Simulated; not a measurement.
# CaC: from a guess to a relaxed structure, part 2 of 3

The task: take a trial cell of CaC to zero force and stress.

DFT PBE, scalar-relativistic, plane waves, PAW. Earlier steps stand in the parts before.

## Step 3: Full relaxation

The input, input.yaml:

```yaml
crystal:
  lattice:
    - [1.83623869, 1.0601529, 2.981055]
    - [-1.83623869, 1.0601529, 2.981055]
    - [0.0, -2.1203058, 2.981055]
  atoms:
    - { symbol: Ca, position: [0.0, 0.0, 0.0] }
    - { symbol: C, position: [0.5, 0.5, 0.5] }
basis:
  ecutwfc: 420
kpoints:
  mp_grid: { grid: [18, 18, 18] }
hamiltonian:
  xc: pbe
scf:
  occupations: { method: gaussian, width: 0.1 }
output:
  forces: true
  stress: true
  eigenvalues: true
  write_density: true
  write_potential: true
  elf: true
  volumetric_format: npy
relax:
  adjacent_minimum: "off"
  f_tol: 0.01
  max_steps: 80
  cell: { stress_tol: 0.05 }
```

Command:

```
$ dft run input.yaml --threads 1 --pin off --max-ram 2048MiB --backend cpu --events-out ev --progress --plain --runs-dir out
```

What it wrote:

```text
Warning: RAYON_NUM_THREADS=1 ignored (pool sized by the plan → 1); use --threads N
Engine: dft, x86_64-unknown-linux-gnu
Pseudopotentials: kind: paw
Pseudopotential: Ca, paw, valence charge 10, recommended cutoff 420 eV (normal), Ca.paw
Pseudopotential: C, paw, valence charge 4, recommended cutoff 420 eV (normal), C.paw
Functional definition: PBE
  parameter kappa = 0.804
  parameter beta = 0.06672455060314922
  exchange = pbe_x(kappa = kappa, mu = beta*pi^2/3)
  correlation = pbe_c(beta = beta)
Crystal: 2 atoms, lattice volume = 34.819 Å³
Basis set: ecut = 420 eV, 675 PW (Γ), exchange–correlation on 50×50×50 points (8 copies of the dense FFT grid, shifted against one another)
Bands: 11, of which v1, the nominal top of the filled ones, is band 7 counted from 1 (6 counted from 0)
Symmetry: 12 space group operations
Space group: R-3m (ITA 166), of the structure as read, at distance tolerance 3.3e-5 Å
k-points: 580 of 5832
Non-local potential: Ca, projectors of the file, l = 0: 3, l = 1: 2, l = 2: 2
Non-local potential: C, projectors of the file, l = 0: 2, l = 1: 2, l = 2: 1
PAW form: soft (Blöchl's): semilocal exchange-correlation on the pseudo side does not see the compensation charge
PAW one-centre angular grid: Ca, 110 points (default); XC on 64 Gauss nodes
PAW one-centre angular grid: C, 110 points (default); XC on 64 Gauss nodes
Initial density: superposition of atomic densities (neutral atoms: chi_scale 0, normalization atom), corrected by the library's trained network
Initial wavefunctions: pseudopotential atomic-orbital guess
Functional: x = pbe(κ = 0.804, μ = 0.2195149727645171), c = pbe(β = 0.06672455060314922)
SCF iter   1: F=—  HF=-2065.293309 eV  |F-HF|=—  |Δ(HF+E_count)|=         —  Δρ=9.15e-4  dr2=2.13e-4  ethr=1.77e-3  ⟨swp⟩=5.7  Hψ=43341  notcnv=0
preconditioner: auto → none  [metal: Δε(μ)=0.001 eV  Ē_g=16.177 eV  σ=0.100 eV  W_gap=0.01  n_scr=8 (ndim 8)  ℏωp=21.8 eV  f_vac=0.000  D(μ)=4.31/eV (n_scr^D=58)  sad-step TF]
SCF iter   2: F=—  HF=-2065.293164 eV  |F-HF|=—  |Δ(HF+E_count)|=   1.45e-4  Δρ=7.43e-4  dr2=1.96e-4  ethr=1.52e-6  ⟨swp⟩=2.1  Hψ=15003  notcnv=0
SCF iter   3: F=—  HF=-2065.293212 eV  |F-HF|=—  |Δ(HF+E_count)|=   4.81e-5  Δρ=3.03e-4  dr2=2.29e-5  ethr=1.40e-6  ⟨swp⟩=2.0  Hψ=8101  notcnv=0
SCF iter   4: F=—  HF=-2065.293249 eV  |F-HF|=—  |Δ(HF+E_count)|=   3.70e-5  Δρ=2.25e-4  dr2=2.63e-5  ethr=1.64e-7  ⟨swp⟩=2.3  Hψ=8574  notcnv=0
SCF iter   5: F=—  HF=-2065.293242 eV  |F-HF|=—  |Δ(HF+E_count)|=   6.81e-6  Δρ=7.34e-5  dr2=3.01e-6  ethr=1.64e-7  ⟨swp⟩=2.0  Hψ=8028  notcnv=0
SCF iter   6: F=—  HF=-2065.293242 eV  |F-HF|=—  |Δ(HF+E_count)|=   3.84e-7  Δρ=3.70e-5  dr2=7.29e-7  ethr=2.15e-8  ⟨swp⟩=2.0  Hψ=8207  notcnv=0
SCF iter   7: F=—  HF=-2065.293242 eV  |F-HF|=—  |Δ(HF+E_count)|=   1.72e-7  Δρ=1.54e-5  dr2=1.31e-7  ethr=5.21e-9  ⟨swp⟩=2.1  Hψ=7464  notcnv=0
SCF iter   8: F=-2065.293242 eV  HF=-2065.293242 eV  |F-HF|=1.91e-8  |Δ(HF+E_count)|=   3.20e-8  Δρ=6.44e-6  dr2=2.33e-8  ethr=7.14e-10  ⟨swp⟩=7.3  Hψ=32610  notcnv=0
SCF 1 converged in 8 iterations: F = -2065.293242 eV  dr2 = 2.33e-8
relax step   1: F+E_penalty+E_count = -2065.29324171 eV  Δ(F+E_penalty+E_count) = +0.000e0 eV  max|allowed force component| = 1.643e-30 eV/Å  Δτ_max = 0.0000 Å  P = +1.634 GPa  Ω = 34.819 Å³  (8 SCF iters, dr2 threshold 1.00e-7 eV, accepted)
Crystal: 2 atoms, lattice volume = 36.128 Å³
Basis set: ecut = 420 eV, 719 PW (Γ), exchange–correlation on 50×50×50 points (8 copies of the dense FFT grid, shifted against one another)
Initial density: handed on by an earlier stage of this run
Initial wavefunctions: those handed on with the density
iter 1 solved again at ethr=9.69e-6 eV; its pass at ethr=3.10e-3 eV (dr2=1.36e-3 eV) is discarded
SCF iter   1: F=—  HF=-2065.295877 eV  |F-HF|=—  |Δ(HF+E_count)|=         —  Δρ=2.13e-3  dr2=1.30e-3  ethr=9.69e-6  ⟨swp⟩=2.0  Hψ=49935  notcnv=0
preconditioner: auto → none  [metal: Δε(μ)=0.001 eV  Ē_g=16.129 eV  σ=0.100 eV  W_gap=0.00  n_scr=8 (ndim 8)  ℏωp=21.4 eV  f_vac=0.000  D(μ)=4.58/eV (n_scr^D=64)]
SCF iter   2: F=—  HF=-2065.295642 eV  |F-HF|=—  |Δ(HF+E_count)|=   2.35e-4  Δρ=5.58e-4  dr2=1.05e-4  ethr=9.32e-6  ⟨swp⟩=2.0  Hψ=8126  notcnv=0
SCF iter   3: F=—  HF=-2065.295651 eV  |F-HF|=—  |Δ(HF+E_count)|=   9.04e-6  Δρ=3.18e-4  dr2=3.44e-5  ethr=7.52e-7  ⟨swp⟩=2.9  Hψ=10517  notcnv=0
SCF iter   4: F=—  HF=-2065.295651 eV  |F-HF|=—  |Δ(HF+E_count)|=   1.71e-7  Δρ=9.15e-5  dr2=2.18e-6  ethr=2.46e-7  ⟨swp⟩=2.0  Hψ=8183  notcnv=0
SCF iter   5: F=-2065.295652 eV  HF=-2065.295652 eV  |F-HF|=3.89e-8  |Δ(HF+E_count)|=   1.08e-6  Δρ=1.68e-5  dr2=4.44e-8  ethr=1.43e-9  ⟨swp⟩=5.9  Hψ=36163  notcnv=0
SCF 2 converged in 5 iterations: F = -2065.295652 eV  dr2 = 4.44e-8
relax step   2: F+E_penalty+E_count = -2065.29565206 eV  Δ(F+E_penalty+E_count) = -2.410e-3 eV  max|allowed force component| = 4.733e-30 eV/Å  Δτ_max = 0.0000 Å  P = -0.830 GPa  Ω = 36.128 Å³  energy of the carried Pulay correction = -1.117e-3 eV  (5 SCF iters, dr2 threshold 2.00e-7 eV, accepted)
Crystal: 2 atoms, lattice volume = 35.755 Å³
Basis set: ecut = 420 eV, 705 PW (Γ), exchange–correlation on 50×50×50 points (8 copies of the dense FFT grid, shifted against one another)
iter 1 solved again at ethr=7.55e-6 eV; its pass at ethr=3.10e-3 eV (dr2=1.06e-3 eV) is discarded
SCF iter   1: F=—  HF=-2065.298736 eV  |F-HF|=—  |Δ(HF+E_count)|=         —  Δρ=2.27e-3  dr2=9.89e-4  ethr=7.55e-6  ⟨swp⟩=1.9  Hψ=48885  notcnv=0
preconditioner: auto → none  [metal: Δε(μ)=0.004 eV  Ē_g=16.148 eV  σ=0.100 eV  W_gap=0.02  n_scr=8 (ndim 8)  ℏωp=21.5 eV  f_vac=0.000  D(μ)=4.50/eV (n_scr^D=58)]
SCF iter   2: F=—  HF=-2065.298547 eV  |F-HF|=—  |Δ(HF+E_count)|=   1.88e-4  Δρ=4.00e-4  dr2=2.70e-5  ethr=7.07e-6  ⟨swp⟩=1.0  Hψ=6384  notcnv=0
SCF iter   3: F=—  HF=-2065.298551 eV  |F-HF|=—  |Δ(HF+E_count)|=   3.60e-6  Δρ=1.41e-4  dr2=4.76e-6  ethr=1.93e-7  ⟨swp⟩=2.1  Hψ=7624  notcnv=0
SCF iter   4: F=—  HF=-2065.298553 eV  |F-HF|=—  |Δ(HF+E_count)|=   2.37e-6  Δρ=7.49e-5  dr2=2.43e-6  ethr=3.40e-8  ⟨swp⟩=2.0  Hψ=8262  notcnv=0
SCF iter   5: F=-2065.298553 eV  HF=-2065.298553 eV  |F-HF|=3.51e-10  |Δ(HF+E_count)|=   5.00e-7  Δρ=7.31e-6  dr2=1.05e-8  ethr=1.43e-9  ⟨swp⟩=6.1  Hψ=37083  notcnv=0
SCF 3 converged in 5 iterations: F = -2065.298553 eV  dr2 = 1.05e-8
relax step   3: F+E_penalty+E_count = -2065.29855265 eV  Δ(F+E_penalty+E_count) = -2.901e-3 eV  max|allowed force component| = 3.681e-30 eV/Å  Δτ_max = 0.0000 Å  P = -0.176 GPa  Ω = 35.755 Å³  energy of the carried Pulay correction = -8.047e-4 eV  (5 SCF iters, dr2 threshold 2.00e-7 eV, accepted)
[... from here on, the SCF cycles and remarks between the steps are left out ...]
relax step   4: F+E_penalty+E_count = -2065.32254198 eV  Δ(F+E_penalty+E_count) = -2.399e-2 eV  max|allowed force component| = 4.602e-31 eV/Å  Δτ_max = 0.0000 Å  P = +1.711 GPa  Ω = 34.695 Å³  energy of the carried Pulay correction = +9.521e-5 eV  (5 SCF iters, dr2 threshold 2.00e-7 eV, accepted)
relax step   5: F+E_penalty+E_count = -2065.37905727 eV  Δ(F+E_penalty+E_count) = -5.652e-2 eV  max|allowed force component| = 1.052e-30 eV/Å  Δτ_max = 0.0000 Å  P = +1.710 GPa  Ω = 34.291 Å³  energy of the carried Pulay correction = +4.385e-4 eV  (5 SCF iters, dr2 threshold 2.00e-7 eV, accepted)
relax step   6: F+E_penalty+E_count = -2065.43434111 eV  Δ(F+E_penalty+E_count) = -5.528e-2 eV  max|allowed force component| = 3.221e-29 eV/Å  Δτ_max = 0.0000 Å  P = +1.220 GPa  Ω = 33.875 Å³  energy of the carried Pulay correction = +7.959e-4 eV  (5 SCF iters, dr2 threshold 2.00e-7 eV, accepted)
relax step   7: F+E_penalty+E_count = -2065.47633148 eV  Δ(F+E_penalty+E_count) = -4.199e-2 eV  max|allowed force component| = 7.889e-31 eV/Å  Δτ_max = 0.0000 Å  P = +0.141 GPa  Ω = 33.508 Å³  energy of the carried Pulay correction = +1.113e-3 eV  (5 SCF iters, dr2 threshold 2.00e-7 eV, accepted)
relax step   8: F+E_penalty+E_count = -2065.50054125 eV  Δ(F+E_penalty+E_count) = -2.421e-2 eV  max|allowed force component| = 5.588e-31 eV/Å  Δτ_max = 0.0000 Å  P = +0.520 GPa  Ω = 32.409 Å³  energy of the carried Pulay correction = +2.112e-3 eV  (5 SCF iters, dr2 threshold 2.00e-7 eV, accepted)
relax step   9: F+E_penalty+E_count = -2065.52836712 eV  Δ(F+E_penalty+E_count) = -2.783e-2 eV  max|allowed force component| = 2.367e-30 eV/Å  Δτ_max = 0.0000 Å  P = -0.230 GPa  Ω = 31.642 Å³  energy of the carried Pulay correction = +2.825e-3 eV  (6 SCF iters, dr2 threshold 2.00e-7 eV, accepted)
relax step  10: F+E_penalty+E_count = -2065.56521648 eV  Δ(F+E_penalty+E_count) = -3.685e-2 eV  max|allowed force component| = 1.315e-30 eV/Å  Δτ_max = 0.0000 Å  P = +0.849 GPa  Ω = 30.306 Å³  energy of the carried Pulay correction = +4.116e-3 eV  (6 SCF iters, dr2 threshold 2.00e-7 eV, accepted)
relax step  11: F+E_penalty+E_count = -2065.59068862 eV  Δ(F+E_penalty+E_count) = -2.547e-2 eV  max|allowed force component| = 7.889e-31 eV/Å  Δτ_max = 0.0000 Å  P = +2.506 GPa  Ω = 29.109 Å³  energy of the carried Pulay correction = +5.318e-3 eV  (6 SCF iters, dr2 threshold 2.00e-7 eV, accepted)
relax step  12: F+E_penalty+E_count = -2065.55198844 eV  Δ(F+E_penalty+E_count) = +3.870e-2 eV  max|allowed force component| = 6.574e-32 eV/Å  Δτ_max = 0.0000 Å  P = -5.406 GPa  Ω = 31.882 Å³  energy of the carried Pulay correction = +2.568e-3 eV  (6 SCF iters, dr2 threshold 2.00e-7 eV, rejected (line search))
relax step  13: F+E_penalty+E_count = -2065.59603527 eV  Δ(F+E_penalty+E_count) = -5.347e-3 eV  max|allowed force component| = 2.711e-29 eV/Å  Δτ_max = 0.0000 Å  P = +0.326 GPa  Ω = 29.792 Å³  energy of the carried Pulay correction = +4.619e-3 eV  (7 SCF iters, accepted)
relax step  14: F+E_penalty+E_count = -2065.59603560 eV  Δ(F+E_penalty+E_count) = -3.304e-7 eV  max|allowed force component| = 3.155e-30 eV/Å  Δτ_max = 0.0000 Å  P = +0.000 GPa  Ω = 29.903 Å³  energy of the carried Pulay correction = +4.507e-3 eV  (3 SCF iters, dr2 threshold 2.00e-7 eV, accepted)
relax step  15: F+E_penalty+E_count = -2065.63791360 eV  Δ(F+E_penalty+E_count) = -4.188e-2 eV  max|allowed force component| = 1.052e-30 eV/Å  Δτ_max = 0.0000 Å  P = +1.293 GPa  Ω = 29.903 Å³  stress off target by 1.94e0 GPa  SCF on the basis re-selected at this cell (its energy is not comparable with the rows above)  (7 SCF iters)
relax step  16: F+E_penalty+E_count = -2065.64228331 eV  Δ(F+E_penalty+E_count) = -4.370e-3 eV  max|allowed force component| = 6.574e-32 eV/Å  Δτ_max = 0.0000 Å  P = +0.123 GPa  Ω = 30.312 Å³  energy of the carried Pulay correction = -4.119e-4 eV  (5 SCF iters, dr2 threshold 2.00e-7 eV, accepted)
relax step  17: F+E_penalty+E_count = -2065.64230019 eV  Δ(F+E_penalty+E_count) = -1.688e-5 eV  max|allowed force component| = 1.052e-30 eV/Å  Δτ_max = 0.0000 Å  P = +0.009 GPa  Ω = 30.355 Å³  energy of the carried Pulay correction = -4.553e-4 eV  (4 SCF iters, dr2 threshold 1.00e-7 eV, accepted)
relax step  18: F+E_penalty+E_count = -2065.64285195 eV  Δ(F+E_penalty+E_count) = -5.518e-4 eV  max|allowed force component| = 6.574e-32 eV/Å  Δτ_max = 0.0000 Å  P = +0.033 GPa  Ω = 30.355 Å³  stress off target by 5.51e-2 GPa  SCF on the basis re-selected at this cell (its energy is not comparable with the rows above)  (5 SCF iters)
relax step  19: F+E_penalty+E_count = -2065.64284444 eV  Δ(F+E_penalty+E_count) = +7.511e-6 eV  max|allowed force component| = 5.259e-31 eV/Å  Δτ_max = 0.0000 Å  P = +0.001 GPa  Ω = 30.368 Å³  energy of the carried Pulay correction = -1.224e-5 eV  (4 SCF iters, dr2 threshold 7.59e-9 eV, accepted)
iter 1 solved again at ethr=3.09e-7 eV; its pass at ethr=3.10e-3 eV (dr2=4.32e-5 eV) is discarded
SCF iter   1: F=—  HF=-2065.642867 eV  |F-HF|=—  |Δ(HF+E_count)|=         —  Δρ=3.55e-6  dr2=8.78e-10  ethr=3.09e-7  ⟨swp⟩=2.7  Hψ=59975  notcnv=0
eigensolver tolerance schedule: the retry pair's looser diagonalisation over-reported the residual by 49209.56 of it (diagonalisation noise at an unbounded share of the residual, at the tolerance the schedule requests for it); recorded, not acted on — ethr = c·dr2/N_el stays at c = 1.0e-1
SCF iter   2: F=—  HF=-2065.642863 eV  |F-HF|=—  |Δ(HF+E_count)|=   4.24e-6  Δρ=1.74e-6  dr2=2.79e-10  ethr=6.27e-12  ⟨swp⟩=3.4  Hψ=13945  notcnv=0
SCF iter   3: F=—  HF=-2065.642863 eV  |F-HF|=—  |Δ(HF+E_count)|=  6.74e-10  Δρ=8.68e-7  dr2=2.85e-10  ethr=1.99e-12  ⟨swp⟩=2.0  Hψ=10493  notcnv=0
SCF iter   4: F=-2065.642863 eV  HF=-2065.642863 eV  |F-HF|=4.55e-13  |Δ(HF+E_count)|=  7.19e-11  Δρ=1.86e-7  dr2=5.24e-12  ethr=1.00e-12  ⟨swp⟩=4.0  Hψ=26798  notcnv=0
SCF 20 converged in 4 iterations: F = -2065.642863 eV  dr2 = 5.24e-12
relax step  20: F+E_penalty+E_count = -2065.64286318 eV  Δ(F+E_penalty+E_count) = -1.874e-5 eV  max|allowed force component| = 6.163e-32 eV/Å  Δτ_max = 0.0000 Å  P = +0.001 GPa  Ω = 30.368 Å³  stress off target by 1.59e-3 GPa  SCF on the basis re-selected at this cell (its energy is not comparable with the rows above)  (4 SCF iters)
basis re-selected at this cell: Δ(F+E_penalty+E_count) = -1.874e-5 eV, ΔP = +0.000 GPa vs the last step (what re-selecting the basis moved, of the pressure what is left beyond the Pulay correction that the steps carried, after the strain that the cell walked since its last selection, with what the two solves' SCF thresholds leave and, on support functions, any second-order correction that the steps lacked; it is no measure of the basis error at this ecutwfc). This SCF's stress stands 1.59e-3 GPa from its target on what of the cell is left free (relax.cell.stress_tol is 5.00e-2 GPa) and its largest allowed force component is 6.16e-32 eV/Å (relax.f_tol is 1.00e-2 eV/Å): within both
SCF converged after 4 iterations
Free energy (F): -2065.642863 eV
Harris-Foulkes:  -2065.642863 eV  (|F-HF|=4.55e-13)
Internal energy: -2065.639404 eV  (E = F + TS)
E sigma→0 (E₀):  -2065.641133 eV
Entropy (-TS):   -0.003459 eV (-1.730 meV/atom)
Fermi energy:    8.852799 eV
--- Per-component energies (eV) ---
  E_band       = -103.388478
  E_kinetic    = 360.913817
  E_local      = -682.630809  (includes V_loc(G=0)·N_el)
  E_nonlocal   = 91.286812
  E_hartree    = 213.044625
  E_xc         = -184.287775
  E_vxc        = -229.405649  (∫ρ·V_xc dr)
  E_paw        = -956.379209  (= ΣΔE_a)
  E_vpaw       = -69.641855  (= ΣTr[D̂ρ^β])
  E_aug_tail   = -0.000003  (compensation charges beyond the density's cutoff)
  E_ewald      = -907.586861
  E_smearing   = -0.003459  (= −TS)
  E_closure    = 0.000000  (closes the sum)
  Σ components = -2065.642863   (vs F -2065.642863, Δ=0.00e0)
--- Forces (eV/Å), atoms counted from 1 ---
  atom   1  Ca     0.00000000    -0.00000000     0.00000000
  atom   2  C      0.00000000    -0.00000000     0.00000000
  max |Σ_I F_I| component: 1.64e-31 eV/Å
--- Stress (GPa, compression-positive) ---
        0.001593       0.000000       0.000000
        0.000000       0.001593       0.000000
        0.000000       0.000000       0.000496
  P = ⅓ Tr σ = 0.0012 GPa (0.012 kbar)
--- Band table (eV; the first three rows and the last of 580) ---
  k-point 0: bands = ["-30.9123", "-11.6520", "-11.6520", "-11.6520", "-1.4499", "10.1199", "10.1199", "10.1199", "10.9583", "10.9583", "15.6143"]
  k-point 1: bands = ["-30.9099", "-11.6756", "-11.6498", "-11.6498", "-1.4091", "9.7579", "10.0995", "10.0995", "10.9832", "11.2663", "15.7300"]
  k-point 2: bands = ["-30.9030", "-11.7432", "-11.6436", "-11.6436", "-1.2898", "9.1038", "10.0408", "10.0408", "11.0563", "11.7897", "15.8922"]
  k-point 579: bands = ["-30.6863", "-12.0984", "-12.0984", "-12.0984", "1.6760", "6.2125", "6.2125", "6.2125", "17.0680", "17.0681", "17.0681"]
--- Relaxed structure (17 steps of the walk, 16 accepted, 3 SCFs on fresh bases) ---
  F+E_penalty+E_count = -2065.64286318 eV   max|allowed force component| = 6.163e-32 eV/Å   (the final SCF, on the basis selected at the relaxed cell)
  cell:  # Å, volume = 30.3676 Å³
    - [2.2060735390602457, 1.2736771516285434, 1.8012765307221814]
    - [-2.2060735390602457, 1.2736771516285434, 1.8012765307221814]
    - [-7.427345968689376e-17, -2.547354303257087, 1.8012765307221814]
  atoms:
    - { symbol: Ca, position: [-5.302017385803728e-35, -1.074372721571446e-35, -2.8097256794036724e-35] }
    - { symbol: C, position: [0.5, 0.5, 0.5] }
```

It took 89 s on 1 thread of AMD EPYC 9R45 (Zen 5), shared host; peak memory 0.59 GiB.

Step by step:

| step | energy from step 1 (eV/cell) | largest force component (eV/Å) | pressure (GPa) | volume (Å³) |
| --- | --- | --- | --- | --- |
| 1 | 0.0000 | 0.0000 | 1.63 | 34.82 |
| 2 | -0.0024 | 0.0000 | -0.83 | 36.13 |
| 3 | -0.0053 | 0.0000 | -0.18 | 35.76 |
| 4 | -0.0293 | 0.0000 | 1.71 | 34.70 |
| 5 | -0.0858 | 0.0000 | 1.71 | 34.29 |
| 6 | -0.1411 | 0.0000 | 1.22 | 33.87 |
| 7 | -0.1831 | 0.0000 | 0.14 | 33.51 |
| 8 | -0.2073 | 0.0000 | 0.52 | 32.41 |
| 9 | -0.2351 | 0.0000 | -0.23 | 31.64 |
| 10 | -0.2720 | 0.0000 | 0.85 | 30.31 |
| 11 | -0.2974 | 0.0000 | 2.51 | 29.11 |
| 12 | -0.2587 | 0.0000 | -5.41 | 31.88 |
| 13 | -0.3028 | 0.0000 | 0.33 | 29.79 |
| 14 | -0.3028 | 0.0000 | 0.00 | 29.90 |
| 15 | -0.3447 | 0.0000 | 1.29 | 29.90 |
| 16 | -0.3490 | 0.0000 | 0.12 | 30.31 |
| 17 | -0.3491 | 0.0000 | 0.01 | 30.36 |
| 18 | -0.3496 | 0.0000 | 0.03 | 30.36 |
| 19 | -0.3496 | 0.0000 | 0.00 | 30.37 |
| 20 | -0.3496 | 0.0000 | 0.00 | 30.37 |

Step 1 is the start. Steps 15, 18, 20 each repeat the geometry before them on a plane-wave basis chosen anew, so the energy can jump there without any move. Step 12 was tried and not accepted.

Lengths and angles in the start's conventional setting:

|  | before | after | change |
| --- | --- | --- | --- |
| a (Å) | 3.672 | 4.412 | +20.1 % |
| b (Å) | 3.672 | 4.412 | +20.1 % |
| c (Å) | 8.943 | 5.404 | -39.6 % |
| volume (Å³/atom) | 17.41 | 15.18 | -12.8 % |
| shortest distance (Å) | 2.592 | 2.702 | +4.2 % |
| space group (0.01 Å) | R-3m | Pm-3m | changed |

Density in a lattice plane of the grid's cell (edges 3.12 and 3.12 Å, at 0.500 of the third edge), which holds C.

Ten even steps from ' ' (0.06 e/Å³) to '@' (1.58 e/Å³):
```
                                                
                                                
                  ..............                
              ......::::::::::......            
            ....::::----------::::....          
          ....::--==++++**++++==--::....        
        ....::--==**####%%####**==--::....      
        ..::--==**##%%@@@@@@%%##**==--::..      
      ....::--++##@@@@@@@@@@@@@@##++--::....    
      ....::--++##@@@@@@@@@@@@@@##++--::....    
      ....::--++##@@@@@@@@@@@@@@##++--::....    
        ..::--==**##%%@@@@@@%%##**==--::..      
        ....::--==**####%%####**==--::....      
          ....::--==++++**++++==--::....        
            ....::::----------::::....          
              ......::::::::::......            
                  ..............                
                                                
                                                
                                                
```
Columns run along the first of these edges and rows up along the second, over one cell in 24 and 20 even steps from the bottom left corner. Atoms in the plane (fractional): C at (0.50, 0.50).

ELF in the same plane.

Ten even steps from '0' (0.02) to '9' (0.82):
```
000001223444444432210000
000012344556665544321000
000123456777877765432100
111235678899999887653211
122356889999999998865322
223567999999999999976532
334678999988788999987643
345689999865456899998654
345789998742124789998754
345789998631013689998754
345789998742124789998754
345689999865456899998654
334678999988788999987643
223567999999999999976532
122356889999999998865322
111235678899999887653211
000123456777877765432100
000012344556665544321000
000001223444444432210000
000001122333333322110000
```
Columns run along the first of these edges and rows up along the second, over one cell in 24 and 20 even steps from the bottom left corner. Atoms in the plane (fractional): C at (0.50, 0.50).

Both are smooth fields of the valence electrons: close to the nuclei they are not physical.

The highest ELF values outside the cores: 0.82 in the shell around C, 0.7 Å from C.

(Part 2 of 3 ends here.)
